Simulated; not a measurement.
Relaxation of a periodic cell of 17 atoms, Mg8FeO8 (host MgO, host structure Fm-3m, interstitial Fe), to a largest force component of 0.03 eV/Å in at most 60 steps.

All numbers below come from DFT PBE-D3(BJ), scalar-relativistic, plane waves, PAW. Settings: PAW set soft_1, cutoff 420 eV, k mesh 2x2x2, gaussian smearing 0.05 eV, spin collinear.

```xyz
17
Lattice="0.0000 4.1140 4.1140 4.1140 0.0000 4.1140 4.1140 4.1140 0.0000" Properties=species:S:1:pos:R:3:forces:R:3
Mg 0.000 0.000 0.000 -4.79 -5.13 5.14
O 2.057 2.057 2.057 0.02 -0.01 0.01
Mg 2.057 2.057 0.000 5.80 5.42 6.13
O 4.114 4.114 2.057 0.01 -0.01 0.03
Mg 2.057 0.000 2.057 -0.04 0.05 0.04
O 4.114 2.057 4.114 -3.69 3.27 4.01
Mg 4.114 2.057 2.057 -7.47 7.13 -7.12
O 6.171 4.114 4.114 -0.03 0.01 -0.01
Mg 0.000 2.057 2.057 0.05 -0.03 0.03
O 2.057 4.114 4.114 2.45 -2.70 2.70
Mg 2.057 4.114 2.057 5.83 -6.15 -5.45
O 4.114 6.171 4.114 0.01 -0.03 0.01
Mg 2.057 2.057 4.114 -0.04 -0.04 -0.05
O 4.114 4.114 6.171 -3.72 -4.03 -3.29
Mg 4.114 4.114 4.114 0.04 0.04 -0.04
O 6.171 6.171 6.171 4.79 4.32 -4.31
Fe 1.017 1.086 -1.087 0.79 -2.12 2.17
```

Q: Where does it end, and by what steps?

A: The forces met the threshold. No Hubbard correction was used and the magnetic state wasn't searched. Limits of this set-up: coarse k mesh. After 12 steps the energy has fallen by 7.435 eV; Fe17 moved furthest, 0.91 Å. Parted: Mg3–O16, Mg7–O16, Mg11–O16.

```csv
step,energy less start (eV),largest force component (eV/Å),accepted
0,0.0000,7.473,yes
1,-4.3815,4.005,yes
2,-6.4988,0.946,yes
3,-6.5645,1.033,yes
4,-6.8561,1.118,yes
5,-6.9519,0.892,yes
6,-7.2367,0.456,yes
7,-7.3464,0.347,yes
8,-7.3944,0.130,yes
9,-7.3980,0.677,yes
10,-7.4323,0.200,yes
11,-7.4342,0.057,yes
12,-7.4349,0.005,yes
```

```xyz
17
Lattice="0.0000 4.1140 4.1140 4.1140 0.0000 4.1140 4.1140 4.1140 0.0000" Properties=species:S:1:pos:R:3
Mg -0.024 -0.020 0.020
O 1.920 1.924 2.190
Mg 2.062 2.066 0.308
O 4.036 4.040 2.091
Mg 1.909 -0.023 2.201
O 4.184 1.972 4.040
Mg 3.802 2.066 2.048
O 6.132 4.040 4.187
Mg -0.027 1.913 2.201
O 1.968 4.188 4.040
Mg 2.062 3.806 2.048
O 4.036 6.136 4.187
Mg 1.909 1.913 4.137
O 4.184 4.188 6.256
Mg 3.965 3.969 4.259
O 6.680 6.684 5.658
Fe 1.586 1.590 -1.590
```

Run time: 74 s on 2 threads of Arm Neoverse V1 (shared host), peak memory 0.54 GiB.
